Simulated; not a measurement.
# Al2O3: energy over two strains, part 2 of 4

A grid of calculations on Al₂O₃ (Cmc2_1, No. 36; 10 atoms in the cell), to see where the energy is lowest and how it rises around there.

DFT PBEsol, scalar-relativistic, plane waves, PAW.

## Step 3: The relaxation

File input.yaml:

```yaml
crystal:
  lattice:
    - [4.83555843, -2.75216853, 0.0]
    - [4.83555843, 2.75216853, 0.0]
    - [0.0, 0.0, 4.92453293]
  atoms:
    - { symbol: Al, position: [0.99232898, 0.67136322, 0.93177223] }
    - { symbol: Al, position: [0.32863678, 0.00767102, 0.93177223] }
    - { symbol: Al, position: [0.67136322, 0.99232898, 0.43177223] }
    - { symbol: Al, position: [0.00767102, 0.32863678, 0.43177223] }
    - { symbol: O, position: [0.78089821, 0.21910179, 0.4891512] }
    - { symbol: O, position: [0.89893713, 0.65883601, 0.58752217] }
    - { symbol: O, position: [0.34116399, 0.10106287, 0.58752217] }
    - { symbol: O, position: [0.65883601, 0.89893713, 0.08752217] }
    - { symbol: O, position: [0.10106287, 0.34116399, 0.08752217] }
    - { symbol: O, position: [0.21910179, 0.78089821, 0.9891512] }
basis:
  ecutwfc: 520.0
kpoints:
  mp_grid: { grid: [6, 6, 6] }
hamiltonian:
  xc: pbesol
  pseudopotentials: { kind: paw, paw: { folder: soft_1 } }
scf:
  occupations: { method: gaussian, width: 0.02 }
output:
  forces: true
  stress: true
  eigenvalues: true
  write_density: true
  write_potential: true
  elf: true
  volumetric_format: npy
relax:
  adjacent_minimum: "off"
  f_tol: 0.005
  max_steps: 80
  cell: { stress_tol: 0.05 }
```

Command:

```console
dft run input.yaml --threads 4 --pin off --max-ram 8192MiB --backend cpu --events-out ev --progress --plain --runs-dir out
```

What it wrote:

```text
Warning: <dir> the record states the generating functional pbe (its physics header spells it `PBE`), which answers neither for hamiltonian.xc's functional nor for the pbesol family's — results may be inconsistent (PPs are generated against a specific XC)
Warning: <dir> the record states the generating functional pbe (its physics header spells it `PBE`), which answers neither for hamiltonian.xc's functional nor for the pbesol family's — results may be inconsistent (PPs are generated against a specific XC)
Warning: RAYON_NUM_THREADS=4 ignored (pool sized by the plan → 4); use --threads N
Engine: dft, x86_64-unknown-linux-gnu
Pseudopotentials: kind: paw
Pseudopotential: Al, paw, valence charge 3, recommended cutoff 420 eV (normal), <dir>
Pseudopotential: O, paw, valence charge 6, recommended cutoff 420 eV (normal), <dir>
Functional definition: PBEsol
  exchange = pbesol_x
  correlation = pbesol_c
Crystal: 10 atoms, lattice volume = 131.074 Å³
Basis set: ecut = 520 eV, 3517 PW (Γ), exchange–correlation on 90×90×80 points (8 copies of the dense FFT grid, shifted against one another)
Bands: 34, of which v1, the nominal top of the filled ones, is band 24 counted from 1 (23 counted from 0)
Symmetry: 4 space group operations
Space group: Cmc21 (ITA 36), of the structure as read, at distance tolerance 5.1e-5 Å
k-points: 52 of 216 (time reversal used)
Non-local potential: Al, projectors of the file, l = 0: 2, l = 1: 2, l = 2: 1
Non-local potential: O, projectors of the file, l = 0: 2, l = 1: 2, l = 2: 1
PAW form: soft (Blöchl's): semilocal exchange-correlation on the pseudo side does not see the compensation charge
PAW frozen core: Al, regenerated for the run's functional, and the local potential with it (the file was generated under x = pbe(κ = 0.804, μ = 0.2195149727645171), c = pbe(β = 0.06672455060314922))
PAW frozen core: O, regenerated for the run's functional, and the local potential with it (the file was generated under x = pbe(κ = 0.804, μ = 0.2195149727645171), c = pbe(β = 0.06672455060314922))
PAW one-centre angular grid: Al, 110 points (default); XC on 64 Gauss nodes
PAW one-centre angular grid: O, 110 points (default); XC on 64 Gauss nodes
Initial density: superposition of atomic densities (chi_scale 0.1, normalization cell, long waves kept (reshape's long-wave potential 0.01 eV rms))
Initial wavefunctions: pseudopotential atomic-orbital guess
Functional: x = pbesol(κ = 0.804, μ = 0.12345679012345678), c = pbesol(β = 0.046)
SCF iter   1: F=—  HF=-5482.868721 eV  |F-HF|=—  |Δ(HF+E_count)|=         —  Δρ=1.17e-1  dr2=1.87e1  ethr=3.10e-3  ⟨swp⟩=6.3  Hψ=8416  notcnv=0  defer=20
preconditioner: auto → Resta (q_TF=auto, 2.308 Å⁻¹)  ε∞=2.8  [insulator: Δε(μ)=5.963 eV  Ē_g=16.699 eV  σ=0.020 eV  W_gap=1.00  n_scr=26 (ndim 8)  ℏωp=22.5 eV  f_vac=0.032  D(μ)=0.00/eV (n_scr^D=0)  ε∞_Penn≈2.8]
SCF iter   2: F=—  HF=-5477.804572 eV  |F-HF|=—  |Δ(HF+E_count)|=    5.06e0  Δρ=4.56e-2  dr2=1.17e0  ethr=3.10e-3  ⟨swp⟩=3.5  Hψ=4510  notcnv=0  defer=143
SCF iter   3: F=—  HF=-5477.583888 eV  |F-HF|=—  |Δ(HF+E_count)|=   2.21e-1  Δρ=2.06e-2  dr2=3.86e-1  ethr=2.44e-3  ⟨swp⟩=2.0  Hψ=2557  notcnv=0  defer=146
SCF iter   4: F=—  HF=-5477.560052 eV  |F-HF|=—  |Δ(HF+E_count)|=   2.38e-2  Δρ=6.50e-3  dr2=4.17e-2  ethr=8.04e-4  ⟨swp⟩=2.6  Hψ=2777  notcnv=0  defer=146
SCF iter   5: F=—  HF=-5477.553750 eV  |F-HF|=—  |Δ(HF+E_count)|=   6.30e-3  Δρ=1.47e-3  dr2=2.39e-3  ethr=8.69e-5  ⟨swp⟩=3.0  Hψ=3745  notcnv=0  defer=146
SCF iter   6: F=—  HF=-5477.558458 eV  |F-HF|=—  |Δ(HF+E_count)|=   4.71e-3  Δρ=3.12e-4  dr2=1.61e-4  ethr=4.97e-6  ⟨swp⟩=3.0  Hψ=3101  notcnv=0  defer=146
SCF iter   7: F=—  HF=-5477.558721 eV  |F-HF|=—  |Δ(HF+E_count)|=   2.62e-4  Δρ=5.69e-5  dr2=8.61e-6  ethr=3.35e-7  ⟨swp⟩=2.0  Hψ=2919  notcnv=0  defer=146
SCF iter   8: F=—  HF=-5477.558757 eV  |F-HF|=—  |Δ(HF+E_count)|=   3.61e-5  Δρ=1.31e-5  dr2=2.49e-7  ethr=1.79e-8  ⟨swp⟩=2.0  Hψ=2806  notcnv=0  defer=146
SCF iter   9: F=-5477.558757 eV  HF=-5477.558757 eV  |F-HF|=1.17e-8  |Δ(HF+E_count)|=   4.91e-7  Δρ=2.67e-6  dr2=7.91e-9  ethr=2.08e-10  ⟨swp⟩=16.7  Hψ=13857  notcnv=0
SCF 1 converged in 9 iterations: F = -5477.558757 eV  dr2 = 7.91e-9
relax step   1: F+E_penalty+E_count = -5477.55875748 eV  Δ(F+E_penalty+E_count) = +0.000e0 eV  max|allowed force component| = 7.314e-2 eV/Å  Δτ_max = 0.0000 Å  P = +1.883 GPa  Ω = 131.074 Å³  (9 SCF iters, dr2 threshold 1.00e-7 eV, accepted)
Crystal: 10 atoms, lattice volume = 131.788 Å³
Basis set: ecut = 520 eV, 3539 PW (Γ), exchange–correlation on 90×90×80 points (8 copies of the dense FFT grid, shifted against one another)
Initial density: handed on by an earlier stage of this run
Initial wavefunctions: those handed on with the density
iter 1 solved again at ethr=3.36e-6 eV; its pass at ethr=3.10e-3 eV (dr2=1.61e-3 eV) is discarded
SCF iter   1: F=—  HF=-5477.565961 eV  |F-HF|=—  |Δ(HF+E_count)|=         —  Δρ=1.09e-3  dr2=1.44e-3  ethr=3.36e-6  ⟨swp⟩=2.2  Hψ=6971  notcnv=0
preconditioner: auto → Resta (q_TF=auto, 2.306 Å⁻¹)  ε∞=3.1  [insulator: Δε(μ)=4.204 eV  Ē_g=15.368 eV  σ=0.020 eV  W_gap=1.00  n_scr=26 (ndim 8)  ℏωp=22.4 eV  f_vac=0.121  D(μ)=0.00/eV (n_scr^D=0)  ε∞_Penn≈3.1]
SCF iter   2: F=—  HF=-5477.565564 eV  |F-HF|=—  |Δ(HF+E_count)|=   3.97e-4  Δρ=3.27e-4  dr2=9.58e-5  ethr=3.00e-6  ⟨swp⟩=2.0  Hψ=2880  notcnv=0
SCF iter   3: F=—  HF=-5477.565561 eV  |F-HF|=—  |Δ(HF+E_count)|=   3.07e-6  Δρ=1.48e-4  dr2=3.49e-5  ethr=2.00e-7  ⟨swp⟩=2.0  Hψ=2774  notcnv=0
SCF iter   4: F=—  HF=-5477.565563 eV  |F-HF|=—  |Δ(HF+E_count)|=   1.47e-6  Δρ=5.38e-5  dr2=3.45e-6  ethr=7.27e-8  ⟨swp⟩=2.9  Hψ=2980  notcnv=0
SCF iter   5: F=-5477.565564 eV  HF=-5477.565563 eV  |F-HF|=4.15e-7  |Δ(HF+E_count)|=   6.79e-7  Δρ=2.32e-5  dr2=7.70e-7  ethr=2.08e-9  ⟨swp⟩=11.8  Hψ=13692  notcnv=0
SCF 2 converged in 5 iterations: F = -5477.565564 eV  dr2 = 7.70e-7
relax step   2: F+E_penalty+E_count = -5477.56556391 eV  Δ(F+E_penalty+E_count) = -6.806e-3 eV  max|allowed force component| = 4.908e-2 eV/Å  Δτ_max = 0.0021 Å  P = +1.062 GPa  Ω = 131.788 Å³  energy of the carried Pulay correction = -5.370e-5 eV  (5 SCF iters, dr2 threshold 1.00e-6 eV, accepted)
Crystal: 10 atoms, lattice volume = 132.728 Å³
Basis set: ecut = 520 eV, 3571 PW (Γ), exchange–correlation on 90×90×80 points (8 copies of the dense FFT grid, shifted against one another)
iter 1 solved again at ethr=5.74e-6 eV; its pass at ethr=3.10e-3 eV (dr2=2.76e-3 eV) is discarded
SCF iter   1: F=—  HF=-5477.569608 eV  |F-HF|=—  |Δ(HF+E_count)|=         —  Δρ=1.42e-3  dr2=2.46e-3  ethr=5.74e-6  ⟨swp⟩=2.0  Hψ=6933  notcnv=0
preconditioner: auto → Resta (q_TF=auto, 2.303 Å⁻¹)  ε∞=3.1  [insulator: Δε(μ)=4.169 eV  Ē_g=15.309 eV  σ=0.020 eV  W_gap=1.00  n_scr=26 (ndim 8)  ℏωp=22.3 eV  f_vac=0.122  D(μ)=0.00/eV (n_scr^D=0)  ε∞_Penn≈3.1]
SCF iter   2: F=—  HF=-5477.568941 eV  |F-HF|=—  |Δ(HF+E_count)|=   6.67e-4  Δρ=4.29e-4  dr2=1.76e-4  ethr=5.13e-6  ⟨swp⟩=2.0  Hψ=3210  notcnv=0
SCF iter   3: F=—  HF=-5477.568930 eV  |F-HF|=—  |Δ(HF+E_count)|=   1.06e-5  Δρ=1.95e-4  dr2=6.44e-5  ethr=3.66e-7  ⟨swp⟩=2.0  Hψ=2684  notcnv=0
SCF iter   4: F=—  HF=-5477.568936 eV  |F-HF|=—  |Δ(HF+E_count)|=   5.84e-6  Δρ=6.65e-5  dr2=5.42e-6  ethr=1.34e-7  ⟨swp⟩=2.9  Hψ=2980  notcnv=0
SCF iter   5: F=—  HF=-5477.568938 eV  |F-HF|=—  |Δ(HF+E_count)|=   1.87e-6  Δρ=3.49e-5  dr2=1.60e-6  ethr=2.08e-9  ⟨swp⟩=11.9  Hψ=14302  notcnv=0
SCF iter   6: F=-5477.568939 eV  HF=-5477.568939 eV  |F-HF|=1.75e-7  |Δ(HF+E_count)|=   8.86e-7  Δρ=1.25e-5  dr2=2.40e-7  ethr=2.08e-9  ⟨swp⟩=10.4  Hψ=12305  notcnv=0
SCF 3 converged in 6 iterations: F = -5477.568939 eV  dr2 = 2.40e-7
relax step   3: F+E_penalty+E_count = -5477.56893924 eV  Δ(F+E_penalty+E_count) = -3.375e-3 eV  max|allowed force component| = 1.809e-2 eV/Å  Δτ_max = 0.0028 Å  P = +0.012 GPa  Ω = 132.728 Å³  energy of the carried Pulay correction = -1.240e-4 eV  (6 SCF iters, dr2 threshold 1.00e-6 eV, accepted)
[... 10 lines left out ...]
relax step   4: F+E_penalty+E_count = -5477.56903443 eV  Δ(F+E_penalty+E_count) = -9.519e-5 eV  max|allowed force component| = 1.041e-2 eV/Å  Δτ_max = 0.0055 Å  P = -0.005 GPa  Ω = 132.647 Å³  energy of the carried Pulay correction = -1.180e-4 eV  (6 SCF iters, dr2 threshold 2.05e-8 eV, accepted)
[... 9 lines left out ...]
relax step   5: F+E_penalty+E_count = -5477.56909588 eV  Δ(F+E_penalty+E_count) = -6.144e-5 eV  max|allowed force component| = 7.435e-3 eV/Å  Δτ_max = 0.0026 Å  P = -0.006 GPa  Ω = 132.620 Å³  energy of the carried Pulay correction = -1.160e-4 eV  (6 SCF iters, dr2 threshold 6.77e-9 eV, accepted)
[... 11 lines left out ...]
relax step   6: F+E_penalty+E_count = -5477.56914006 eV  Δ(F+E_penalty+E_count) = -4.418e-5 eV  max|allowed force component| = 1.858e-3 eV/Å  Δτ_max = 0.0046 Å  P = -0.001 GPa  Ω = 132.627 Å³  energy of the carried Pulay correction = -1.165e-4 eV  (7 SCF iters, dr2 threshold 3.45e-9 eV, accepted)
Initial wavefunctions: pseudopotential atomic-orbital guess (no wavefunctions were taken with the density)
iter 1 solved again at ethr=3.12e-7 eV; its pass at ethr=3.10e-3 eV (dr2=1.50e-4 eV) is discarded
SCF iter   1: F=—  HF=-5477.569266 eV  |F-HF|=—  |Δ(HF+E_count)|=         —  Δρ=1.98e-5  dr2=2.10e-8  ethr=3.12e-7  ⟨swp⟩=3.2  Hψ=14188  notcnv=0
eigensolver tolerance schedule: the retry pair's looser diagonalisation over-reported the residual by 7137.16 of it (diagonalisation noise at 2.55 of the residual, at the tolerance the schedule requests for it); recorded, not acted on — ethr = c·dr2/N_el stays at c = 1.0e-1
preconditioner: auto → Resta (q_TF=auto, 2.303 Å⁻¹)  ε∞=3.1  [insulator: Δε(μ)=4.174 eV  Ē_g=15.319 eV  σ=0.020 eV  W_gap=1.00  n_scr=26 (ndim 8)  ℏωp=22.3 eV  f_vac=0.121  D(μ)=0.00/eV (n_scr^D=0)  ε∞_Penn≈3.1]
SCF iter   2: F=—  HF=-5477.569250 eV  |F-HF|=—  |Δ(HF+E_count)|=   1.57e-5  Δρ=9.91e-6  dr2=5.68e-9  ethr=4.37e-11  ⟨swp⟩=2.9  Hψ=3304  notcnv=0
SCF iter   3: F=—  HF=-5477.569253 eV  |F-HF|=—  |Δ(HF+E_count)|=   3.29e-6  Δρ=1.76e-6  dr2=1.32e-9  ethr=1.18e-11  ⟨swp⟩=2.0  Hψ=2741  notcnv=0
SCF iter   4: F=-5477.569253 eV  HF=-5477.569253 eV  |F-HF|=3.46e-11  |Δ(HF+E_count)|=   4.64e-8  Δρ=1.88e-7  dr2=2.38e-11  ethr=1.00e-12  ⟨swp⟩=5.4  Hψ=9146  notcnv=0
SCF 7 converged in 4 iterations: F = -5477.569253 eV  dr2 = 2.38e-11
relax step   7: F+E_penalty+E_count = -5477.56925333 eV  Δ(F+E_penalty+E_count) = -1.133e-4 eV  max|allowed force component| = 1.848e-3 eV/Å  Δτ_max = 0.0000 Å  P = -0.002 GPa  Ω = 132.627 Å³  stress off target by 1.07e-2 GPa  SCF on the basis re-selected at this cell (its energy is not comparable with the rows above)  (4 SCF iters)
basis re-selected at this cell: Δ(F+E_penalty+E_count) = -1.133e-4 eV, ΔP = -0.002 GPa vs the last step (what re-selecting the basis moved, of the pressure what is left beyond the Pulay correction that the steps carried, after the strain that the cell walked since its last selection, with what the two solves' SCF thresholds leave and, on support functions, any second-order correction that the steps lacked; it is no measure of the basis error at this ecutwfc). This SCF's stress stands 1.07e-2 GPa from its target on what of the cell is left free (relax.cell.stress_tol is 5.00e-2 GPa) and its largest allowed force component is 1.85e-3 eV/Å (relax.f_tol is 5.00e-3 eV/Å): within both
SCF converged after 4 iterations
Free energy (F): -5477.569253 eV
Harris-Foulkes:  -5477.569253 eV  (|F-HF|=3.46e-11)
Internal energy: -5477.569253 eV  (E = F + TS)
E sigma→0 (E₀):  -5477.569253 eV
Fermi energy:    4.569422 eV
--- Per-component energies (eV) ---
  E_band       = -184.764691
  E_kinetic    = 1121.831167
  E_local      = -2939.951375  (includes V_loc(G=0)·N_el)
  E_nonlocal   = 358.127485
  E_hartree    = 1110.865709
  E_xc         = -577.862161
  E_vxc        = -666.620777  (∫ρ·V_xc dr)
  E_paw        = -2774.113488  (= ΣΔE_a)
  E_vpaw       = -279.883972  (= ΣTr[D̂ρ^β])
  E_aug_tail   = 0.001291  (compensation charges beyond the density's cutoff)
  E_ewald      = -1776.756166
  E_core_change = 0.288284  (= ΣΔE_core)
  E_smearing   = -0.000000  (= −TS)
  E_closure    = -0.000000  (closes the sum)
  Σ components = -5477.569253   (vs F -5477.569253, Δ=0.00e0)
--- Forces (eV/Å), atoms counted from 1 ---
  atom   1  Al     0.00184794     0.00050317    -0.00049617
  atom   2  Al    -0.00184794     0.00050317    -0.00049617
  atom   3  Al     0.00184794    -0.00050317    -0.00049617
  atom   4  Al    -0.00184794    -0.00050317    -0.00049617
  atom   5  O      0.00000000     0.00010240    -0.00079996
  atom   6  O      0.00038397    -0.00038615     0.00089617
  atom   7  O     -0.00038397    -0.00038615     0.00089617
  atom   8  O      0.00038397     0.00038615     0.00089617
  atom   9  O     -0.00038397     0.00038615     0.00089617
  atom  10  O      0.00000000    -0.00010240    -0.00079996
  max |Σ_I F_I| component: 8.03e-8 eV/Å
--- Stress (GPa, compression-positive) ---
       -0.008670       0.000000      -0.000000
        0.000000       0.010749       0.000000
       -0.000000       0.000000      -0.009161
  P = ⅓ Tr σ = -0.0024 GPa (-0.024 kbar)
--- Band table (eV; the first three rows and the last of 52) ---
  k-point 0: bands = ["-15.9811", "-14.8540", "-14.8242", "-14.7129", "-13.1947", "-13.1617", "-3.6055", "-3.3528", "-3.3375", "-2.0368", "-1.6933", "-1.5298", "-0.6043", "-0.5843", "-0.4335", "-0.0013", "0.8038", "0.8244", "0.9857", "1.0844", "1.6138", "2.0087", "2.4301", "2.4823", "6.6566", "10.9481", "11.1217", "11.4444", "11.6315", "11.8180", "12.3245", "12.4055", "12.6682", "12.7981"]
  k-point 1: bands = ["-15.9147", "-14.9166", "-14.8418", "-14.7194", "-13.1902", "-13.1603", "-3.5251", "-3.4995", "-3.3883", "-1.9358", "-1.4930", "-1.4153", "-0.6601", "-0.5318", "-0.4572", "-0.2110", "0.8215", "0.8289", "0.9128", "0.9573", "1.7241", "1.9944", "2.4130", "2.4528", "7.0430", "10.9198", "11.0846", "11.1395", "11.3700", "11.8999", "11.9867", "12.2277", "12.6585", "12.9560"]
  k-point 2: bands = ["-15.7271", "-15.1550", "-14.8104", "-14.7395", "-13.1791", "-13.1604", "-3.7912", "-3.7531", "-2.7884", "-1.6857", "-1.4451", "-1.1042", "-0.8406", "-0.8072", "-0.5980", "-0.2484", "0.7838", "0.7957", "0.8378", "0.8748", "1.9210", "2.0137", "2.3738", "2.3816", "7.9630", "10.1409", "10.6216", "10.8771", "11.2587", "11.7297", "11.7366", "12.4927", "12.7049", "13.2042"]
  k-point 51: bands = ["-15.3949", "-15.3949", "-14.7894", "-14.7894", "-13.2563", "-13.2563", "-3.5240", "-3.5240", "-2.2316", "-2.2316", "-1.0753", "-1.0753", "-0.7536", "-0.7536", "-0.5051", "-0.5051", "0.1604", "0.1604", "1.1546", "1.1546", "1.7398", "1.7398", "2.2420", "2.2420", "10.0266", "10.0266", "10.4563", "10.4563", "10.8750", "10.8750", "12.1945", "12.1945", "13.3811", "13.3811"]
--- Relaxed structure (6 steps of the walk, 6 accepted, 1 SCFs on fresh bases) ---
  F+E_penalty+E_count = -5477.56925333 eV   max|allowed force component| = 1.848e-3 eV/Å   (the final SCF, on the basis selected at the relaxed cell)
  cell:  # Å, volume = 132.6274 Å³
    - [4.854145548669353, -2.764950495631444, 0.0]
    - [4.854145548669353, 2.764950495631444, 0.0]
    - [0.0, 0.0, 4.940865488429593]
  atoms:
    - { symbol: Al, position: [0.9926472160816089, 0.6717424886160925, 0.9311962135378151] }
    - { symbol: Al, position: [0.3282575113839076, 0.0073527839183911425, 0.9311962135378151] }
    - { symbol: Al, position: [0.6717424886160925, 0.9926472160816089, 0.43119621353781484] }
    - { symbol: Al, position: [0.0073527839183911425, 0.3282575113839076, 0.43119621353781484] }
    - { symbol: O, position: [0.7811670663707495, 0.21883293362925055, 0.49134816590499314] }
    - { symbol: O, position: [0.8984411295471819, 0.6588190404102294, 0.5869997035096887] }
    - { symbol: O, position: [0.34118095958977074, 0.10155887045281836, 0.5869997035096887] }
    - { symbol: O, position: [0.6588190404102294, 0.8984411295471819, 0.08699970350968851] }
    - { symbol: O, position: [0.10155887045281836, 0.34118095958977074, 0.08699970350968851] }
    - { symbol: O, position: [0.21883293362925055, 0.7811670663707495, 0.9913481659049929] }
```

It took 14 s on 4 threads of AMD EPYC 9R45 (Zen 5), shared host; peak memory 0.7 GiB.

Step by step:

```
step  energy from step 1 (eV/cell)  largest force component (eV/Å)  pressure (GPa)  volume (Å³)
   1                        0.0000                          0.0731            1.88       131.07
   2                       -0.0068                          0.0491            1.06       131.79
   3                       -0.0102                          0.0181            0.01       132.73
   4                       -0.0103                          0.0104            0.00       132.65
   5                       -0.0103                          0.0074           -0.01       132.62
   6                       -0.0104                          0.0019            0.00       132.63
   7                       -0.0105                          0.0018            0.00       132.63
```

Step 1 is the start. Step 7 repeats the geometry before it on a plane-wave basis chosen anew for that cell, so its energy need not be comparable with the rows above.

Lengths and angles in the start's conventional setting:

|  | before | after | change |
| --- | --- | --- | --- |
| a (Å) | 9.671 | 9.708 | +0.4 % |
| b (Å) | 5.504 | 5.530 | +0.5 % |
| c (Å) | 4.925 | 4.941 | +0.3 % |
| volume (Å³/atom) | 13.11 | 13.26 | +1.2 % |
| shortest distance (Å) | 1.682 | 1.687 | +0.3 % |
| space group (0.01 Å) | Cmc2_1 | Cmc2_1 | same |

Forces and stress were held to the start's 4 operations: a distortion of lower symmetry was not tested.

The maps below are laid out on this run's own conventional cell (a, b, c = 9.708, 5.530, 4.941 Å).

Density in a lattice plane of the grid's cell (edges 9.71 and 5.53 Å, at 0.087 of the third edge), which holds O.

Ten even steps from ' ' (0.01 e/Å³) to '@' (6.62 e/Å³):
```
                                                
--..                                          ..
==::        ....                  ....        ::
..        ..**@@::              ::@@**..        
          ..##@@--              --@@##..        
            ..::..              ..::..          
                                                
                      ..--..                    
          ....        ::==::        ....        
        ::@@**..        ..        ..**@@::      
        --@@##..                  ..##@@--      
        ..::..                      ..::..      
```
Columns run along the first of these edges and rows up along the second, over one cell in 24 and 12 even steps from the bottom left corner. Atoms in the plane (fractional): O at (0.28, 0.62), O at (0.78, 0.12), O at (0.22, 0.12), O at (0.72, 0.62).

ELF in the same plane.

Ten even steps from ' ' (0.00) to '@' (0.84):
```
%%##==..--++==..                  ..==++--..==##
@@@@%%::  ..----::..          ..::----..  ::%%@@
@@@@%%::::%%@@@@%%++..      ..++%%@@@@%%::::%%@@
@@%%++  ++@@%%**@@%%::      ::%%@@**%%@@++  ++%%
**++..  ++@@%%++@@##..      ..##@@++%%@@++  ..++
        --%%@@@@@@--  ..--..  --@@@@@@%%--      
          ..==++--..==##%%##==..--++==..        
      ..::----..  ::%%@@@@@@%%::  ..----::..    
    ..++%%@@@@%%::::%%@@@@@@%%::::%%@@@@%%++..  
    ::%%@@**%%@@++  ++%%@@%%++  ++@@%%**@@%%::  
    ..##@@++%%@@++  ..++**++..  ++@@%%++@@##..  
--..  --@@@@@@%%--              --%%@@@@@@--  ..
```
Columns run along the first of these edges and rows up along the second, over one cell in 24 and 12 even steps from the bottom left corner. Atoms in the plane (fractional): O at (0.28, 0.62), O at (0.78, 0.12), O at (0.22, 0.12), O at (0.72, 0.62).

Both are smooth fields of the valence electrons: close to the nuclei they are not physical.

Outside the cores ELF peaks at 0.86 on the O–Al line, 0.7 Å from O; 0.85 in the shell around O, 0.6 Å from O.

(Continued in part 3 of 4.)
